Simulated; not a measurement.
# MnMoN3: one candidate of a structure search

The task: take a trial cell of MnMoN3 to zero force and stress.

Method: DFT PBE, scalar-relativistic, plane waves, PAW.

1 further run of the same task is left out (it didn't finish).

**1. The structure to begin with**

It takes space group Pm-3m (No. 221, cubic). The conventional cell has a = 4.002 Å, b = 4.002 Å, c = 4.002 Å, α = 90.00°, β = 90.00°, γ = 90.00°. Mn (site symmetry m-3m) is surrounded by 12 N at 2.83 Å. Around Mo (site symmetry m-3m) lie 6 N at 2.00 Å. Around N (site symmetry 4/mmm) lie 2 Mo at 2.00 Å and 4 Mn at 2.83 Å.

As a file:

```
CELL_PARAMETERS angstrom
4.00192 0.00000 0.00000
0.00000 4.00192 0.00000
0.00000 0.00000 4.00192
ATOMIC_POSITIONS crystal
Mn 0.50000 0.50000 0.50000
Mo 0.00000 0.00000 0.00000
N 0.50000 0.00000 0.00000
N 0.00000 0.50000 0.00000
N 0.00000 0.00000 0.50000
```

Recipe of the guess: species swapped into a database cell of Gd3GaC (Pm-3m, No. 221), with N on the Gd sites, Mn on the Ga sites and Mo on the C sites. Lengths come from tabulated atomic sizes and are only a guess.

**2. Probe: one point on a coarse mesh**

input.yaml reads:

```yaml
crystal:
  lattice:
    - [4.00191764, 0.0, 0.0]
    - [0.0, 4.00191764, 0.0]
    - [0.0, 0.0, 4.00191764]
  atoms:
    - { symbol: Mn, position: [0.5, 0.5, 0.5], spin: 4.0 }
    - { symbol: Mo, position: [0.0, 0.0, 0.0], spin: -1.0 }
    - { symbol: "N", position: [0.5, 0.0, 0.0] }
    - { symbol: "N", position: [0.0, 0.5, 0.0] }
    - { symbol: "N", position: [0.0, 0.0, 0.5] }
basis:
  ecutwfc: 420
kpoints:
  mp_grid: { grid: [4, 4, 4] }
hamiltonian:
  xc: pbe
scf:
  occupations: { method: gaussian, width: 0.1 }
  lower_state_search: "off"
output:
  forces: true
  stress: true
  eigenvalues: true
  populations: true
magnetization:
  spin_polarized: true
```

Command:

```bash
$ dft run input.yaml --threads 1 --pin off --max-ram 2560MiB --backend cpu --events-out ev --progress --plain --runs-dir out
```

Output, shortened:

```text
Warning: RAYON_NUM_THREADS=1 ignored (pool sized by the plan → 1); use --threads N
[...]
Pseudopotentials: kind: paw
Pseudopotential: Mn, paw, valence charge 15, recommended cutoff 420 eV (normal), Mn.paw
Pseudopotential: Mo, paw, valence charge 14, recommended cutoff 420 eV (normal), Mo.paw
Pseudopotential: N, paw, valence charge 5, recommended cutoff 420 eV (normal), N.paw
Functional definition: PBE
[...]
Crystal: 5 atoms, lattice volume = 64.092 Å³
Basis set: ecut = 420 eV, 1237 PW (Γ), exchange–correlation on 54×54×54 points (8 copies of the dense FFT grid, shifted against one another)
Bands: 30, of which v1, the nominal top of the filled ones, is band 22 counted from 1 (21 counted from 0)
Symmetry: 48 space group operations
[...]
  atom   1  Mn     0.00000000    -0.00000000     0.00000000
  atom   2  Mo    -0.00000000    -0.00000000    -0.00000000
  atom   3  N     -0.00000000    -0.00000000     0.00000000
  atom   4  N      0.00000000     0.00000000    -0.00000000
  atom   5  N      0.00000000     0.00000000     0.00000000
[...]
--- Stress (GPa, compression-positive) ---
       -8.923142       0.000000      -0.000000
        0.000000      -8.923142       0.000000
        0.000000       0.000000      -8.923142
  P = ⅓ Tr σ = -8.9231 GPa (-89.231 kbar)
--- Band table (eV; the first three rows and the last of 20) ---
[...]
--- Löwdin populations: 5 sites ---
  site symbol       q [e]    m [muB]
     0     Mn     13.6898     4.6516
     1     Mo     12.9891     0.2619
     2      N      5.7105    -0.3423
     3      N      5.7105    -0.3423
     4      N      5.7105    -0.3423
  spilling = 0.004306 (of n_electrons = 44.000000)
```

Run time: 4.8 s. Hardware: 1 thread of Arm Neoverse V1, shared host; peak memory 0.32 GiB.

By site:

| atom | moment in the atom's sphere (μB) | Löwdin electrons |
| --- | --- | --- |
| Mn1 | 4.47 | 13.69 |
| Mo2 | 0.13 | 12.99 |
| N3 | -0.26 | 5.71 |
| N4 | -0.26 | 5.71 |
| N5 | -0.26 | 5.71 |

The Löwdin counts miss 0.19 of the 44 electrons, which the atomic orbitals do not span, so they are no charges.

Read-out: pressure -8.9 GPa, largest force 0.00 eV/Å, gap on this mesh none (metal). A cheap, loose relaxation comes first.

[end of part 1 of 3]
